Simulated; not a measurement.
# C8H16: a spread of methods and bases, part 2 of 2

Gaussian basis; the settings change from run to run. Earlier steps stand in the parts before.

## Step 7: PBEsol/STO-3G

This run has charge -1, multiplicity 2, restricted open-shell orbitals, finite nuclei, the search for lower states set to off.

in.yaml reads:

```yaml
crystal:
  periodic: [false, false, false]
  atoms:
    - {symbol: C, position_ang: [0.299713, -2.302294, -0.155735]}
    - {symbol: C, position_ang: [0.361188, -1.171850, 0.864146]}
    - {symbol: C, position_ang: [-1.029457, -0.725850, 1.318221]}
    - {symbol: C, position_ang: [-1.774359, 0.052045, 0.241656]}
    - {symbol: C, position_ang: [-0.955885, 1.239421, -0.243365]}
    - {symbol: C, position_ang: [0.423748, 0.819495, -0.738338]}
    - {symbol: C, position_ang: [1.243081, 2.016815, -1.187093]}
    - {symbol: C, position_ang: [1.150403, 0.031667, 0.347653]}
    - {symbol: H, position_ang: [-0.226458, -3.168349, 0.254608]}
    - {symbol: H, position_ang: [-0.218732, -2.008324, -1.070997]}
    - {symbol: H, position_ang: [1.304932, -2.625611, -0.439164]}
    - {symbol: H, position_ang: [0.889192, -1.560341, 1.743227]}
    - {symbol: H, position_ang: [-0.921501, -0.084600, 2.201652]}
    - {symbol: H, position_ang: [-1.614784, -1.595500, 1.634520]}
    - {symbol: H, position_ang: [-2.000174, -0.604513, -0.606371]}
    - {symbol: H, position_ang: [-2.740001, 0.390976, 0.628706]}
    - {symbol: H, position_ang: [-1.489599, 1.774887, -1.035674]}
    - {symbol: H, position_ang: [-0.828134, 1.953321, 0.582290]}
    - {symbol: H, position_ang: [0.281913, 0.162189, -1.606717]}
    - {symbol: H, position_ang: [2.222013, 1.710882, -1.565955]}
    - {symbol: H, position_ang: [1.410539, 2.704993, -0.352252]}
    - {symbol: H, position_ang: [0.734724, 2.573383, -1.979116]}
    - {symbol: H, position_ang: [2.128889, -0.295337, -0.022182]}
    - {symbol: H, position_ang: [1.348735, 0.712473, 1.186280]}
basis:
  gaussian: {orbitals: STO-3G, nuclear_model: gaussian}
total_charge: -1
magnetization: {spin_polarized: false, initial_magnetization: 1}
hamiltonian: {xc: {name: PBEsol}}
scf: {lower_state_search: off}
output: {forces: true}
```

The run is started by

```console
$ dft run in.yaml --threads 4 --pin off --events-out ev --progress --plain --max-ram 46080MiB --backend cpu
```

The log of the run, cut to the lines that bear on the results:

```text
Functional definition: PBEsol
  name "PBEsol"
  cite "Perdew et al., Phys. Rev. Lett. 100, 136406 (2008) doi:10.1103/PhysRevLett.100.136406"
  cite "Perdew, Burke & Ernzerhof, Phys. Rev. Lett. 77, 3865 (1996) doi:10.1103/PhysRevLett.77.3865"
  parent pbesol
[...]
810 factors; integrals over basis functions are off by at most 5.1e-5 eV
[...]
mean field -8396.06158131 eV, -308.5495720581 hartree, gradient 7.1e-6 eV, S^2 0.750000; 0 other end points of the search recorded, 0 dependent functions left out
[...]
reference -8396.06161038 eV, -308.5495731265 hartree; 33, 32 occupied and 23, 24 virtual orbitals, 810 factors
Total energy: -8396.06161038 eV, -308.5495731265 hartree
Atom 0 at     0.299713    -2.302294    -0.155735 Å, force     1.084262    -2.327578     0.338510 eV/Å
Atom 1 at     0.361188    -1.171850     0.864146 Å, force    -1.313357     2.632702    -0.968321 eV/Å
[...]
Atom 16 at    -1.489599     1.774887    -1.035674 Å, force    -0.679946     1.005127    -0.711269 eV/Å
Atom 17 at    -0.828134     1.953321     0.582290 Å, force     0.253764     1.655989     1.777775 eV/Å
Atom 18 at     0.281913     0.162189    -1.606717 Å, force    -0.372348    -2.056996    -2.432405 eV/Å
Atom 19 at     2.222013     1.710882    -1.565955 Å, force     0.726605    -0.008483    -0.122531 eV/Å
Atom 20 at     1.410539     2.704993    -0.352252 Å, force     0.153647     0.928719     1.322729 eV/Å
Atom 21 at     0.734724     2.573383    -1.979116 Å, force    -0.293889     0.696576    -0.466546 eV/Å
Atom 22 at     2.128889    -0.295337    -0.022182 Å, force     0.798277    -0.228487    -0.026777 eV/Å
Atom 23 at     1.348735     0.712473     1.186280 Å, force     0.532828     1.708633     1.825924 eV/Å
Dipole moment:     0.033975    -0.063849    -0.056602 e Å
Checks for a lower state left out: stability, starts, cluster_reference, orbital_swaps, neighbouring_geometries, increment
```

Run time: 2.7 s. Hardware: 4 threads of AMD EPYC 7R13, shared host.

Largest force 3.207 eV/Å.

## Step 8: B3LYP5/def2-SVPD

This run has atoms shaken by 0.08 Å, density fitting with def2-universal-jkfit, the search for lower states set to light.

in.yaml reads:

```yaml
crystal:
  periodic: [false, false, false]
  atoms:
    - {symbol: C, position_ang: [0.435942, -2.248346, -0.128301]}
    - {symbol: C, position_ang: [0.568467, -1.073779, 0.855128]}
    - {symbol: C, position_ang: [-1.114079, -0.663357, 1.209712]}
    - {symbol: C, position_ang: [-1.769918, 0.052721, 0.193420]}
    - {symbol: C, position_ang: [-0.909094, 1.304307, -0.305459]}
    - {symbol: C, position_ang: [0.345118, 0.747521, -0.556171]}
    - {symbol: C, position_ang: [1.080370, 1.976879, -1.107795]}
    - {symbol: C, position_ang: [1.070507, 0.138571, 0.374891]}
    - {symbol: H, position_ang: [-0.134988, -3.221381, 0.254827]}
    - {symbol: H, position_ang: [-0.140445, -2.120929, -1.122192]}
    - {symbol: H, position_ang: [1.459375, -2.667820, -0.387104]}
    - {symbol: H, position_ang: [0.913219, -1.519888, 1.649779]}
    - {symbol: H, position_ang: [-0.837277, -0.027795, 2.153218]}
    - {symbol: H, position_ang: [-1.643590, -1.511673, 1.648013]}
    - {symbol: H, position_ang: [-1.932053, -0.660437, -0.635090]}
    - {symbol: H, position_ang: [-2.684398, 0.252628, 0.759407]}
    - {symbol: H, position_ang: [-1.488211, 1.746089, -1.129069]}
    - {symbol: H, position_ang: [-0.740495, 1.868811, 0.711764]}
    - {symbol: H, position_ang: [0.208381, 0.061424, -1.582803]}
    - {symbol: H, position_ang: [2.234772, 1.790568, -1.610150]}
    - {symbol: H, position_ang: [1.326989, 2.637840, -0.395964]}
    - {symbol: H, position_ang: [0.740801, 2.611168, -1.947428]}
    - {symbol: H, position_ang: [2.077289, -0.230374, -0.049342]}
    - {symbol: H, position_ang: [1.413238, 0.714003, 1.325663]}
basis:
  gaussian: {orbitals: def2-SVPD, fitting: {mean_field: def2-universal-jkfit}}
hamiltonian: {xc: {name: B3LYP5}}
scf: {lower_state_search: light}
```

The run is started by

```console
$ dft run in.yaml --threads 4 --pin off --events-out ev --progress --plain --max-ram 46080MiB --backend cuda --devices 0, --max-vram 37GiB
```

The log of the run, cut to the lines that bear on the results:

```text
Functional definition: B3LYP5
  name "B3LYP5"
  cite "Stephens, Devlin, Chabalowski & Frisch, J. Phys. Chem. 98, 11623 (1994) doi:10.1021/j100096a001"
  cite "Becke, Phys. Rev. A 38, 3098 (1988) doi:10.1103/PhysRevA.38.3098"
  cite "Lee, Yang & Parr, Phys. Rev. B 37, 785 (1988) doi:10.1103/PhysRevB.37.785"
  cite "Vosko, Wilk & Nusair, Can. J. Phys. 58, 1200 (1980) doi:10.1139/p80-159"
[...]
888 factors; integrals over basis functions are off by at most 3.1e-1 eV
[...]
mean field -8540.84806665 eV, -313.8703772547 hartree, gradient 3.4e-5 eV, S^2 0.000000; 0 other end points of the search recorded, 0 dependent functions left out
reference -8540.84841792 eV, -313.8703901637 hartree; 32, 32 occupied and 256, 256 virtual orbitals, 888 factors
Total energy: -8540.84841792 eV, -313.8703901637 hartree
```

It took 2.8 s on 1 × H100 (card shared with other runs) with 4 threads of AMD EPYC 7R13, shared host.

## Step 9: wB97X-V/6-31G*

Set apart from the defaults: multiplicity 3, atoms shaken by 0.08 Å, relativity set to none.

in.yaml reads:

```yaml
crystal:
  periodic: [false, false, false]
  atoms:
    - {symbol: C, position_ang: [0.244387, -2.320473, -0.276182]}
    - {symbol: C, position_ang: [0.236113, -1.177174, 0.745929]}
    - {symbol: C, position_ang: [-1.018028, -0.557899, 1.366621]}
    - {symbol: C, position_ang: [-1.657613, -0.000797, 0.428074]}
    - {symbol: C, position_ang: [-0.852744, 1.289842, -0.246443]}
    - {symbol: C, position_ang: [0.481757, 0.797295, -0.815169]}
    - {symbol: C, position_ang: [1.014538, 2.121015, -1.224545]}
    - {symbol: C, position_ang: [1.061537, 0.158029, 0.424565]}
    - {symbol: H, position_ang: [-0.163562, -3.113757, 0.291127]}
    - {symbol: H, position_ang: [-0.256795, -1.984695, -1.104178]}
    - {symbol: H, position_ang: [1.420392, -2.708485, -0.486009]}
    - {symbol: H, position_ang: [0.878851, -1.563129, 1.684271]}
    - {symbol: H, position_ang: [-0.919322, -0.151851, 2.402561]}
    - {symbol: H, position_ang: [-1.523417, -1.664859, 1.654434]}
    - {symbol: H, position_ang: [-2.010157, -0.714840, -0.535524]}
    - {symbol: H, position_ang: [-2.803584, 0.387506, 0.773283]}
    - {symbol: H, position_ang: [-1.601312, 1.806490, -1.046139]}
    - {symbol: H, position_ang: [-0.812385, 1.958526, 0.501844]}
    - {symbol: H, position_ang: [0.379801, 0.189998, -1.475081]}
    - {symbol: H, position_ang: [2.170645, 1.755240, -1.663134]}
    - {symbol: H, position_ang: [1.490227, 2.705857, -0.294321]}
    - {symbol: H, position_ang: [0.701930, 2.598121, -1.939735]}
    - {symbol: H, position_ang: [2.193602, -0.308365, 0.107312]}
    - {symbol: H, position_ang: [1.445719, 0.651893, 1.266412]}
basis:
  gaussian: {orbitals: "6-31G*"}
magnetization: {spin_polarized: true, initial_magnetization: 2}
hamiltonian: {xc: {name: wB97X-V}, pseudopotentials: {relativity: none}}
output: {forces: true}
```

The run is started by

```console
$ dft run in.yaml --threads 4 --pin off --events-out ev --progress --plain --max-ram 46080MiB --backend cpu
```

The log of the run, cut to the lines that bear on the results:

```text
Functional definition: wB97X-V
  name "wB97X-V"
  cite "Mardirossian & Head-Gordon, Phys. Chem. Chem. Phys. 16, 9904 (2014) doi:10.1039/C3CP54374A"
  cite "Becke, J. Chem. Phys. 107, 8554 (1997) doi:10.1063/1.475007"
  cite "Vydrov & Van Voorhis, J. Chem. Phys. 133, 244103 (2010) doi:10.1063/1.3521275"
[...]
      + integral(e_c_pw_opposite_spin*poly(b97_u_opposite, cos0, cos1)) + vv10(b, c)
1668 factors; integrals over basis functions are off by at most 6.9e-4 eV
446 factors; integrals over basis functions are off by at most 4.3e-6 eV
[...]
mean field -8540.64717361 eV, -313.8629945715 hartree, gradient 4.1e-5 eV, S^2 2.006181; 2 other end points of the search recorded, 0 dependent functions left out
[...]
reference -8540.64717243 eV, -313.8629945283 hartree; 33, 31 occupied and 119, 121 virtual orbitals, 1668 factors
Total energy: -8540.64717243 eV, -313.8629945283 hartree
[...]
Atom 14 at    -2.010157    -0.714840    -0.535524 Å, force     1.019668     0.845393     1.507869 eV/Å
Atom 15 at    -2.803584     0.387506     0.773283 Å, force     2.712301    -0.155082    -0.663376 eV/Å
Atom 16 at    -1.601312     1.806490    -1.046139 Å, force     1.647107    -1.194532     1.189369 eV/Å
Atom 17 at    -0.812385     1.958526     0.501844 Å, force     0.806767     2.591225     2.998879 eV/Å
Atom 18 at     0.379801     0.189998    -1.475081 Å, force    -1.296692    -7.717549    -8.684888 eV/Å
Atom 19 at     2.170645     1.755240    -1.663134 Å, force    -2.700947     1.167706     0.715607 eV/Å
Atom 20 at     1.490227     2.705857    -0.294321 Å, force    -1.889377    -0.703804    -2.015547 eV/Å
Atom 21 at     0.701930     2.598121    -1.939735 Å, force    -4.510972     5.633195    -7.706057 eV/Å
Atom 22 at     2.193602    -0.308365     0.107312 Å, force    -2.511738     0.636395     0.288706 eV/Å
Atom 23 at     1.445719     0.651893     1.266412 Å, force    -0.626176     1.679951     1.453128 eV/Å
Dipole moment:     0.378526     0.458428    -0.066062 e Å
```

Run time: 31 s. Hardware: 4 threads of AMD EPYC 7R13, shared host.

Largest force 15.422 eV/Å, dipole 2.87 D, ⟨S²⟩ 2.006.

## Step 10: wPBEh/def2-TZVP

This run has atoms shaken by 0.03 Å.

in.yaml reads:

```yaml
crystal:
  periodic: [false, false, false]
  atoms:
    - {symbol: C, position_ang: [0.314624, -2.320667, -0.180883]}
    - {symbol: C, position_ang: [0.311147, -1.185094, 0.810212]}
    - {symbol: C, position_ang: [-1.023553, -0.707445, 1.312906]}
    - {symbol: C, position_ang: [-1.786579, 0.017789, 0.306697]}
    - {symbol: C, position_ang: [-0.961370, 1.238045, -0.257301]}
    - {symbol: C, position_ang: [0.414012, 0.808782, -0.723039]}
    - {symbol: C, position_ang: [1.230950, 2.009804, -1.210482]}
    - {symbol: C, position_ang: [1.144353, 0.042834, 0.379484]}
    - {symbol: H, position_ang: [-0.188075, -3.149210, 0.263652]}
    - {symbol: H, position_ang: [-0.260970, -2.001129, -1.126722]}
    - {symbol: H, position_ang: [1.291574, -2.636284, -0.476107]}
    - {symbol: H, position_ang: [0.872415, -1.600767, 1.724597]}
    - {symbol: H, position_ang: [-0.930266, -0.053232, 2.195583]}
    - {symbol: H, position_ang: [-1.597625, -1.569070, 1.618141]}
    - {symbol: H, position_ang: [-2.043521, -0.636400, -0.544293]}
    - {symbol: H, position_ang: [-2.699643, 0.380929, 0.641495]}
    - {symbol: H, position_ang: [-1.493208, 1.756626, -1.102610]}
    - {symbol: H, position_ang: [-0.814628, 1.987600, 0.578571]}
    - {symbol: H, position_ang: [0.300974, 0.156699, -1.646551]}
    - {symbol: H, position_ang: [2.240135, 1.747471, -1.560177]}
    - {symbol: H, position_ang: [1.436743, 2.747012, -0.333028]}
    - {symbol: H, position_ang: [0.722654, 2.631142, -1.980144]}
    - {symbol: H, position_ang: [2.157135, -0.313424, -0.011175]}
    - {symbol: H, position_ang: [1.331481, 0.729352, 1.192302]}
basis:
  gaussian: {orbitals: def2-TZVP}
hamiltonian: {xc: {name: wPBEh}}
```

The run is started by

```console
$ dft run in.yaml --threads 4 --pin off --events-out ev --progress --plain --max-ram 46080MiB --backend cuda --devices 0, --max-vram 37GiB
```

The log of the run, cut to the lines that bear on the results:

```text
Functional definition: wPBEh
  name "wPBEh"
  cite "Heyd, Scuseria & Ernzerhof, J. Chem. Phys. 118, 8207 (2003) doi:10.1063/1.1564060"
  cite "Krukau, Vydrov, Izmaylov & Scuseria, J. Chem. Phys. 125, 224106 (2006) doi:10.1063/1.2404663"
  cite "Heyd & Scuseria, J. Chem. Phys. 120, 7274 (2004) doi:10.1063/1.1668634"
  cite "Ernzerhof & Perdew, J. Chem. Phys. 109, 3313 (1998) doi:10.1063/1.476928"
  cite "Perdew, Burke & Ernzerhof, Phys. Rev. Lett. 77, 3865 (1996) doi:10.1103/PhysRevLett.77.3865"
  parent pbe
[...]
2144 factors; their error is unknown
162 factors; integrals over basis functions are off by at most 2.4e-7 eV
[...]
mean field -8550.57143298 eV, -314.2277043764 hartree, gradient 3.0e-5 eV, S^2 0.000000; 0 other end points of the search recorded, 0 dependent functions left out
reference -8550.57148856 eV, -314.2277064192 hartree; 32, 32 occupied and 312, 312 virtual orbitals, 2144 factors
Total energy: -8550.57148856 eV, -314.2277064192 hartree
```

Wall time 3.8 s (1 × H100 (card shared with other runs) with 4 threads of AMD EPYC 7R13, shared host).

## Step 11: The runs in one table

| level | charge | multiplicity | geometry | functions | energy (eV) | time |
| --- | --- | --- | --- | --- | --- | --- |
| CAM-B3LYP/def2-SVP | 0 | 1 | shaken, point charge | 192 | -8528.361 | 6.5 s |
| B2PLYP/6-31G* | 0 | 3 | relaxed | 152 | -8537.351 | 59 s |
| B97/aug-pcseg-2 | 0 | 3 | relaxed | 736 | -8551.002 | 81 s |
| BLYP/def2-SVPD | -1 | 2 | relaxed | 288 | -8544.889 | 7.5 s |
| SPW92/cc-pVTZ | 0 | 1 | shaken | 464 | -8474.251 | 3.4 s |
| PBEsol/STO-3G | -1 | 2 | relaxed | 56 | -8396.062 | 2.7 s |
| B3LYP5/def2-SVPD | 0 | 1 | shaken | 288 | -8540.848 | 2.8 s |
| wB97X-V/6-31G* | 0 | 3 | shaken | 152 | -8540.647 | 31 s |
| wPBEh/def2-TZVP | 0 | 1 | shaken | 344 | -8550.571 | 3.8 s |

## Step 12: Results

This closing draws on all 2 parts.

```
quantity                  value
    runs                      9
quickest   PBEsol/STO-3G, 2.7 s
 slowest  B97/aug-pcseg-2, 81 s
```

The runs differ in state or geometry as well as level, so their energies can't be set against each other. Run time spans a factor of 30, from PBEsol/STO-3G to B97/aug-pcseg-2. The jobs differ in tasks and options as well as level.
